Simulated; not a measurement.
**BGeH (singlet): from Hartree-Fock to the top rungs at distance B2–H3 = 3.985 Å, cc-pVDZ**

Aim: climb from Hartree-Fock through coupled cluster and multireference methods for BGeH (singlet) at one geometry and basis, and see what each rung misses.

Method: cc-pVDZ, core rule «outside noble gas», up to 15 orbitals frozen; program: unnamed code, Gaussian basis.

To be run: UHF; CCSD(T) on RHF; CCSD(T) on UHF; BCCD(T) on RHF; CISD; CCSDT(Q) on RHF; CCSDT(Q) on UHF; CASSCF and MRCISD+Q, 2 electrons in 2 orbitals; CASSCF and NEVPT2, 2 electrons in 2 orbitals; CASSCF and MRCISD+Q, 8 electrons in 9 orbitals; CASSCF and NEVPT2, 8 electrons in 9 orbitals.

16 further runs of the same task are left out: 12 that didn't finish, 4 set aside as unsound or not needed.

## (1) What is computed

The geometry derives from a PBE0/def2-TZVP stationary point (not a proven minimum). One bond is set to the value named and the two fragments are kept rigid. No spin-orbit coupling is included. The filled d shell of Ge may be among the frozen orbitals whatever the setting's name suggests; the logs give the count.

3 atoms, charge 0, spin multiplicity 1.

Atoms are counted from 1 here; the program's logs count them from 0.

Bond lengths: Ge1–B2 1.963 Å.

In the tables R marks a restricted determinant and U an unrestricted one; 'pair' is the active space of 2 electrons in 2 orbitals; 'valence' is the active space of 8 electrons in 9 orbitals; energies count from the table's Hartree-Fock row.

## (2) UHF

in.yaml reads:

```yaml
crystal:
  periodic: [false, false, false]
  atoms:
    - {symbol: Ge, position_ang: [0.000000, 0.000000, -2.636873]}
    - {symbol: B, position_ang: [0.000000, 0.000000, -0.674063]}
    - {symbol: H, position_ang: [0.000000, 0.000000, 3.310937]}
basis:
  gaussian: {orbitals: cc-pVDZ}
magnetization: {spin_polarized: true, initial_magnetization: 0}
hamiltonian: {xc: hf}
output: {orbitals: {seedname: orbitals}}
```

Launch:

```bash
dft run in.yaml --threads 1 --pin off --events-out ev --progress --plain --max-ram 2393MiB
```

What it wrote, cut to the lines that bear on the results:

```text
Functional definition: HF
  name "HF"
  cite "Fock, Z. Phys. 61, 126 (1930) doi:10.1007/BF01340294"
  parent pbe
[...]
504 factors; integrals over basis functions are off by at most 1.0e-3 eV
[...]
mean field -57154.18888770 eV, -2100.3777011222 hartree, gradient 4.7e-6 eV, S^2 2.050158; 10 other end points of the search recorded, 0 dependent functions left out
reference -57154.18888770 eV, -2100.3777011222 hartree; 19, 19 occupied and 27, 27 virtual orbitals, 504 factors
Total energy: -57154.18888770 eV, -2100.3777011222 hartree
```

It took 3.3 s on 1 thread of Intel Xeon 6975P-C, shared host.

From the report: ⟨S²⟩ of the determinant 2.050 (pure singlet: 0.00). The determinant is far from a pure spin state, so its energy mixes those of several spin states (harmless only where they are near-degenerate, as at dissociation).

The unrestricted solution breaks the spin symmetry, so the restricted determinant is unstable here.

## (3) CCSD(T) on RHF

in.yaml, as its differences from that of step 2:

```diff
@@ -8,4 +8,3 @@
   gaussian: {orbitals: cc-pVDZ}
-magnetization: {spin_polarized: true, initial_magnetization: 0}
-hamiltonian: {xc: hf}
-output: {orbitals: {seedname: orbitals}}
+magnetization: {spin_polarized: false}
+correlation: {method: ccsd_t, electrons: outside_noble_gas}
```

Launched as before.

What it wrote, cut to the lines that bear on the results:

```text
Functional definition: HF
  name "HF"
  cite "Fock, Z. Phys. 61, 126 (1930) doi:10.1007/BF01340294"
  parent pbe
[...]
504 factors; integrals over basis functions are off by at most 1.0e-3 eV
[...]
mean field -57148.97038897 eV, -2100.1859248312 hartree, gradient 2.3e-6 eV, S^2 0.000000; 15 other end points of the search recorded, 0 dependent functions left out; unrestricted orbitals would lower it
[...]
determinant -57148.97038897 eV, -2100.1859248312 hartree, with singles and doubles -57156.00780484 eV, -2100.4445450943 hartree
determinant -57147.84631313 eV, -2100.1446158062 hartree, with singles and doubles -57155.31055957 eV, -2100.4189218033 hartree
determinant -57147.82234288 eV, -2100.1437349155 hartree, with singles and doubles -57155.45370104 eV, -2100.4241821551 hartree
determinant -57146.48414511 eV, -2100.0945570547 hartree, with no singles and doubles
determinant -57144.14309171 eV, -2100.0085249289 hartree, with singles and doubles -57153.02302631 eV, -2100.3348565065 hartree
[...]
unrestricted determinant -57154.18888770 eV, -2100.3777011222 hartree, S^2 2.0502
15 core orbitals not correlated: weight in the atoms' cores, before any rotation towards them, 1.000 or more for the frozen orbitals, at most 0.000 for the correlated occupied ones
reference -57148.97038897 eV, -2100.1859248312 hartree; 4, 4 occupied and 27, 27 virtual orbitals, 504 factors
second order -5.97003993 eV of doubles, -0.00000000 eV of singles
cycle   1  -5.11731140 eV  change    -1.5e0 eV  update   1.7e-1
[...]
cycle  22  -7.79035239 eV  change    2.0e-6 eV  update   1.7e-6
perturbative correction -1.04367183 eV, -0.0383542325 hartree
WARN: the results are in doubt because among natural orbitals full CI differs from the method by +0.125 eV
Total energy: -57157.80441319 eV, -2100.5105692334 hartree
In doubt: among natural orbitals full CI differs from the method by +0.125 eV
```

Run time: 5.5 s. Hardware: 1 thread of Intel Xeon 6975P-C, shared host.

From the report: correlation -8.8340 eV; T1 0.079; largest double amplitude 0.81. Mind the lines of doubt at the end of the log.

## (4) CCSD(T) on UHF

in.yaml, as its differences from that of step 3:

```diff
@@ -8,3 +8,3 @@
   gaussian: {orbitals: cc-pVDZ}
-magnetization: {spin_polarized: false}
+magnetization: {spin_polarized: true, initial_magnetization: 0}
 correlation: {method: ccsd_t, electrons: outside_noble_gas}
```

Same command.

What it wrote, cut to the lines that bear on the results:

```text
Functional definition: HF
  name "HF"
  cite "Fock, Z. Phys. 61, 126 (1930) doi:10.1007/BF01340294"
  parent pbe
[...]
504 factors; integrals over basis functions are off by at most 1.0e-3 eV
[...]
mean field -57154.18888770 eV, -2100.3777011222 hartree, gradient 9.1e-6 eV, S^2 2.050158; 24 other end points of the search recorded, 0 dependent functions left out
determinant -57154.18888770 eV, -2100.3777011222 hartree, with singles and doubles -57157.74337467 eV, -2100.5083261092 hartree
determinant -57154.10142498 eV, -2100.3744869265 hartree, with singles and doubles -57157.73070273 eV, -2100.5078604238 hartree
determinant -57153.15997457 eV, -2100.3398892624 hartree, with singles and doubles -57157.03132372 eV, -2100.4821587195 hartree
determinant -57153.11309395 eV, -2100.3381664313 hartree, with singles and doubles -57157.19665769 eV, -2100.4882346307 hartree
[...]
determinant -57154.10142498 eV, -2100.3744869265 hartree, with singles and doubles -57157.74454693 eV, -2100.5083691888 hartree
determinant -57153.11309395 eV, -2100.3381664313 hartree, with singles and doubles -57157.21149713 eV, -2100.4887799701 hartree
determinant -57152.40464398 eV, -2100.3121313749 hartree, with singles and doubles -57157.23327557 eV, -2100.4895803129 hartree
15 core orbitals not correlated: weight in the atoms' cores, before any rotation towards them, 0.999 or more for the frozen orbitals, at most 0.001 for the correlated occupied ones
reference -57154.18888770 eV, -2100.3777011222 hartree; 4, 4 occupied and 27, 27 virtual orbitals, 504 factors
second order -2.67304923 eV of doubles, -0.00000000 eV of singles
cycle   1  -3.57328018 eV  change   -6.1e-7 eV  update   5.9e-6
perturbative correction -0.22145433 eV, -0.0081382965 hartree
WARN: the results are in doubt because among natural orbitals the method converges to other amplitudes
Total energy: -57157.98362221 eV, -2100.5171550434 hartree
In doubt: among natural orbitals the method converges to other amplitudes
```

Run time: 15 s. Hardware: 1 thread of Intel Xeon 6975P-C, shared host.

From the report: ⟨S²⟩ of the determinant 2.050 (pure singlet: 0.00); correlation -3.7947 eV; T1 0.026; largest double amplitude 0.11. The determinant is far from a pure spin state, so its energy mixes those of several spin states (harmless only where they are near-degenerate, as at dissociation). The program marks this result as in doubt; its last lines say why.

## (5) BCCD(T) on RHF

in.yaml, as its differences from that of step 4:

```diff
@@ -8,3 +8,3 @@
   gaussian: {orbitals: cc-pVDZ}
-magnetization: {spin_polarized: true, initial_magnetization: 0}
-correlation: {method: ccsd_t, electrons: outside_noble_gas}
+magnetization: {spin_polarized: false}
+correlation: {method: bccd_t, electrons: outside_noble_gas}
```

Launched as before.

What it wrote, cut to the lines that bear on the results:

```text
Functional definition: HF
  name "HF"
  cite "Fock, Z. Phys. 61, 126 (1930) doi:10.1007/BF01340294"
  parent pbe
[...]
504 factors; integrals over basis functions are off by at most 1.0e-3 eV
[...]
mean field -57148.97038897 eV, -2100.1859248312 hartree, gradient 2.3e-6 eV, S^2 0.000000; 15 other end points of the search recorded, 0 dependent functions left out; unrestricted orbitals would lower it
[...]
determinant -57148.97038897 eV, -2100.1859248312 hartree, with singles and doubles -57156.00780484 eV, -2100.4445450943 hartree
determinant -57147.84631313 eV, -2100.1446158062 hartree, with singles and doubles -57155.31055957 eV, -2100.4189218033 hartree
determinant -57147.82234288 eV, -2100.1437349155 hartree, with singles and doubles -57155.45370104 eV, -2100.4241821551 hartree
determinant -57146.48414511 eV, -2100.0945570547 hartree, with no singles and doubles
determinant -57144.14309171 eV, -2100.0085249289 hartree, with singles and doubles -57153.02302631 eV, -2100.3348565065 hartree
[...]
unrestricted determinant -57154.18888770 eV, -2100.3777011222 hartree, S^2 2.0502
15 core orbitals not correlated: weight in the atoms' cores, before any rotation towards them, 1.000 or more for the frozen orbitals, at most 0.000 for the correlated occupied ones
reference -57148.97038897 eV, -2100.1859248312 hartree; 4, 4 occupied and 27, 27 virtual orbitals, 504 factors
second order -5.97003993 eV of doubles, -0.00000000 eV of singles
cycle   1  -5.17595364 eV  change    -1.6e0 eV  update   1.7e-1
[...]
cycle  23  -7.79015146 eV  change    1.5e-6 eV  update   9.1e-7
perturbative correction -0.93149284 eV, -0.0342317304 hartree
WARN: these amplitudes may be one of several solutions (largest doubles amplitude 0.78, level shift 7.47 eV)
Total energy: -57157.69203326 eV, -2100.5064393473 hartree
```

Wall time 5.5 s (1 thread of Intel Xeon 6975P-C, shared host).

From the report: correlation -8.7216 eV; largest double amplitude 0.78. The report flags that the cluster equations may have other roots.

## (6) CISD

in.yaml, as its differences from that of step 5:

```diff
@@ -8,3 +8,2 @@
   gaussian: {orbitals: cc-pVDZ}
-magnetization: {spin_polarized: false}
-correlation: {method: bccd_t, electrons: outside_noble_gas}
+correlation: {active_space: {ras: {orbitals: [4, 0, 27], electrons: 8, max_holes: 2, max_particles: 2}, fixed_orbitals: true}}
```

Launched as before.

What it wrote, cut to the lines that bear on the results:

```text
Functional definition: HF
  name "HF"
  cite "Fock, Z. Phys. 61, 126 (1930) doi:10.1007/BF01340294"
  parent pbe
[...]
504 factors; integrals over basis functions are off by at most 1.0e-3 eV
[...]
mean field -57148.97038897 eV, -2100.1859248312 hartree, gradient 2.3e-6 eV, S^2 0.000000; 14 other end points of the search recorded, 0 dependent functions left out
reference -57148.97038897 eV, -2100.1859248312 hartree; 19, 19 occupied and 27, 27 virtual orbitals, 504 factors
state -57155.38858612 eV, -2100.4217892261 hartree
Total energy: -57155.38858612 eV, -2100.4217892261 hartree
```

Run time: 1.6 s. Hardware: 1 thread of Intel Xeon 6975P-C, shared host.

From the report: 4,581 determinants.

## (7) CCSDT(Q) on RHF

in.yaml, as its differences from that of step 6:

```diff
@@ -8,2 +8,3 @@
   gaussian: {orbitals: cc-pVDZ}
-correlation: {active_space: {ras: {orbitals: [4, 0, 27], electrons: 8, max_holes: 2, max_particles: 2}, fixed_orbitals: true}}
+magnetization: {spin_polarized: false}
+correlation: {method: ccsdt_q, electrons: outside_noble_gas}
```

Launched as before.

What it wrote, cut to the lines that bear on the results:

```text
Functional definition: HF
  name "HF"
  cite "Fock, Z. Phys. 61, 126 (1930) doi:10.1007/BF01340294"
  parent pbe
[...]
839 factors; integrals over basis functions are off by at most 2.5e-7 eV
[...]
mean field -57148.97037145 eV, -2100.1859241873 hartree, gradient 2.3e-6 eV, S^2 0.000000; 14 other end points of the search recorded, 0 dependent functions left out; unrestricted orbitals would lower it
[...]
determinant -57148.97037145 eV, -2100.1859241873 hartree, with singles and doubles -57156.00781336 eV, -2100.4445454073 hartree
determinant -57147.82235132 eV, -2100.1437352258 hartree, with singles and doubles -57155.45372265 eV, -2100.4241829496 hartree
determinant -57146.48416420 eV, -2100.0945577562 hartree, with no singles and doubles
determinant -57144.14314034 eV, -2100.0085267162 hartree, with singles and doubles -57153.02289356 eV, -2100.3348516280 hartree
[...]
unrestricted determinant -57154.18895919 eV, -2100.3777037494 hartree, S^2 2.0502
15 core orbitals not correlated: weight in the atoms' cores, before any rotation towards them, 1.000 or more for the frozen orbitals, at most 0.000 for the correlated occupied ones
reference -57148.97037145 eV, -2100.1859241873 hartree; 4, 4 occupied and 27, 27 virtual orbitals, 839 factors
second order -5.97020592 eV of doubles, -0.00000000 eV of singles
cycle   1  -5.11733669 eV  change    -1.5e0 eV  update   1.8e-1
[...]
cycle  44  -8.53413742 eV  change   -1.8e-7 eV  update   9.1e-8
perturbative correction -0.11068649 eV, -0.0040676535 hartree
WARN: these amplitudes may be one of several solutions (largest doubles amplitude 0.91, level shift 7.47 eV)
WARN: in the space of 8 natural orbitals, full CI finds another state of this spin 0.238 eV below this run's state, or below the method's energy where it doesn't find this run's state
Total energy: -57157.61519536 eV, -2100.5036156065 hartree
```

Wall time 9 s (1 thread of Intel Xeon 6975P-C, shared host).

From the report: correlation -8.6448 eV; T1 0.077; largest double amplitude 0.91. The report flags that the cluster equations may have other roots.

## (8) CCSDT(Q) on UHF

in.yaml, as its differences from that of step 7:

```diff
@@ -8,3 +8,3 @@
   gaussian: {orbitals: cc-pVDZ}
-magnetization: {spin_polarized: false}
+magnetization: {spin_polarized: true, initial_magnetization: 0}
 correlation: {method: ccsdt_q, electrons: outside_noble_gas}
```

The command is unchanged.

What it wrote, cut to the lines that bear on the results:

```text
Functional definition: HF
  name "HF"
  cite "Fock, Z. Phys. 61, 126 (1930) doi:10.1007/BF01340294"
  parent pbe
[...]
839 factors; integrals over basis functions are off by at most 2.5e-7 eV
[...]
mean field -57154.18895919 eV, -2100.3777037494 hartree, gradient 1.8e-6 eV, S^2 2.050158; 23 other end points of the search recorded, 0 dependent functions left out
determinant -57154.18895919 eV, -2100.3777037494 hartree, with singles and doubles -57157.74344781 eV, -2100.5083287968 hartree
determinant -57154.10147177 eV, -2100.3744886461 hartree, with singles and doubles -57157.73075428 eV, -2100.5078623182 hartree
determinant -57153.16004472 eV, -2100.3398918402 hartree, with singles and doubles -57157.03138050 eV, -2100.4821608061 hartree
determinant -57152.67715063 eV, -2100.3221458097 hartree, with singles and doubles -57156.55914322 eV, -2100.4648064061 hartree
determinant -57152.51421092 eV, -2100.3161578857 hartree, with singles and doubles -57157.18861011 eV, -2100.4879388877 hartree
[...]
determinant -57152.45547196 eV, -2100.3139992688 hartree, with singles and doubles -57157.22601719 eV, -2100.4893135724 hartree
determinant -57152.40470155 eV, -2100.3121334905 hartree, with singles and doubles -57157.23333054 eV, -2100.4895823332 hartree
15 core orbitals not correlated: weight in the atoms' cores, before any rotation towards them, 0.999 or more for the frozen orbitals, at most 0.001 for the correlated occupied ones
reference -57154.18895919 eV, -2100.3777037494 hartree; 4, 4 occupied and 27, 27 virtual orbitals, 839 factors
second order -2.67305147 eV of doubles, -0.00000000 eV of singles
cycle   1  -3.20127268 eV  change   -5.3e-1 eV  update   8.7e-2
[...]
cycle  40  -4.13138681 eV  change    1.4e-8 eV  update   6.4e-7
perturbative correction -0.17836443 eV, -0.0065547719 hartree
WARN: in the space of 8 natural orbitals, full CI finds another state of this spin 0.287 eV below this run's state, or below the method's energy where it doesn't find this run's state
WARN: the results are in doubt because among natural orbitals full CI differs from the method by +1.114 eV
Total energy: -57158.49871043 eV, -2100.5360841864 hartree
In doubt: among natural orbitals full CI differs from the method by +1.114 eV
```

Run time: 26 s. Hardware: 1 thread of Intel Xeon 6975P-C, shared host.

From the report: ⟨S²⟩ of the determinant 2.050 (pure singlet: 0.00); correlation -4.3098 eV; T1 0.033; largest double amplitude 0.59. The determinant is far from a pure spin state, so its energy mixes those of several spin states (harmless only where they are near-degenerate, as at dissociation). The program marks this result as in doubt; its last lines say why.

## (9) CASSCF and MRCISD+Q, 2 electrons in 2 orbitals

in.yaml, as its differences from that of step 8:

```diff
@@ -8,3 +8,2 @@
   gaussian: {orbitals: cc-pVDZ}
-magnetization: {spin_polarized: true, initial_magnetization: 0}
-correlation: {method: ccsdt_q, electrons: outside_noble_gas}
+correlation: {method: fic_mrcisd_q, electrons: outside_noble_gas, active_space: {window: {electrons: 2, orbitals: 2}}}
```

The command is unchanged.

What it wrote, cut to the lines that bear on the results:

```text
Functional definition: HF
  name "HF"
  cite "Fock, Z. Phys. 61, 126 (1930) doi:10.1007/BF01340294"
  parent pbe
[...]
504 factors; integrals over basis functions are off by at most 1.0e-3 eV
[...]
mean field -57148.97038897 eV, -2100.1859248312 hartree, gradient 2.3e-6 eV, S^2 0.000000; 14 other end points of the search recorded, 0 dependent functions left out; unrestricted orbitals would lower it
reference -57148.97038897 eV, -2100.1859248312 hartree; 19, 19 occupied and 27, 27 virtual orbitals, 504 factors
state -57153.07406229 eV, -2100.3367320442 hartree
contracted CI cycle   1: correlation 0.00000000 eV, 0.0000000000 hartree, residual 1.18e1 eV
contracted CI cycle   2: correlation -3.61800484 eV, -0.1329592253 hartree, residual 2.40e0 eV
contracted CI cycle   3: correlation -3.81101821 eV, -0.1400523360 hartree, residual 9.44e-1 eV
[...]
contracted CI cycle   6: correlation -3.84576166 eV, -0.1413291343 hartree, residual 7.94e-2 eV
contracted CI cycle   7: correlation -3.84605966 eV, -0.1413400857 hartree, residual 4.94e-2 eV
contracted CI cycle   8: correlation -3.84615950 eV, -0.1413437545 hartree, residual 2.95e-2 eV
contracted CI cycle   9: correlation -3.84620124 eV, -0.1413452884 hartree, residual 1.73e-2 eV
contracted CI cycle  10: correlation -3.84621255 eV, -0.1413457042 hartree, residual 7.54e-3 eV
contracted CI cycle  11: correlation -3.84621486 eV, -0.1413457892 hartree, residual 3.36e-3 eV
contracted CI cycle  12: correlation -3.84621524 eV, -0.1413458030 hartree, residual 1.29e-3 eV
contracted CI cycle  13: correlation -3.84621528 eV, -0.1413458046 hartree, residual 4.68e-4 eV
contracted CI cycle  14: correlation -3.84621529 eV, -0.1413458049 hartree, residual 1.81e-4 eV
state -57153.07406229 eV, -2100.3367320442 hartree; corrected -57157.48615277 eV, -2100.4988733786 hartree
Total energy: -57157.48615277 eV, -2100.4988733786 hartree
```

Wall time 1.9 s (1 thread of Intel Xeon 6975P-C, shared host).

From the report: 4 determinants; active occupations 1.11, 0.89.

## (10) CASSCF and NEVPT2, 2 electrons in 2 orbitals

in.yaml, as its differences from that of step 9:

```diff
@@ -8,2 +8,2 @@
   gaussian: {orbitals: cc-pVDZ}
-correlation: {method: fic_mrcisd_q, electrons: outside_noble_gas, active_space: {window: {electrons: 2, orbitals: 2}}}
+correlation: {method: sc_nevpt2, electrons: outside_noble_gas, active_space: {window: {electrons: 2, orbitals: 2}}}
```

Launched as before.

What it wrote, cut to the lines that bear on the results:

```text
Functional definition: HF
  name "HF"
  cite "Fock, Z. Phys. 61, 126 (1930) doi:10.1007/BF01340294"
  parent pbe
[...]
504 factors; integrals over basis functions are off by at most 1.0e-3 eV
[...]
mean field -57148.97038897 eV, -2100.1859248312 hartree, gradient 2.3e-6 eV, S^2 0.000000; 14 other end points of the search recorded, 0 dependent functions left out; unrestricted orbitals would lower it
reference -57148.97038897 eV, -2100.1859248312 hartree; 19, 19 occupied and 27, 27 virtual orbitals, 504 factors
state -57153.07406229 eV, -2100.3367320442 hartree
state -57153.07406229 eV, -2100.3367320442 hartree; corrected -57156.29281062 eV, -2100.4550188636 hartree
Total energy: -57156.29281062 eV, -2100.4550188636 hartree
```

Wall time 1.8 s (1 thread of Intel Xeon 6975P-C, shared host).

From the report: 4 determinants; active occupations 1.11, 0.89.

[end of part 1 of 2]
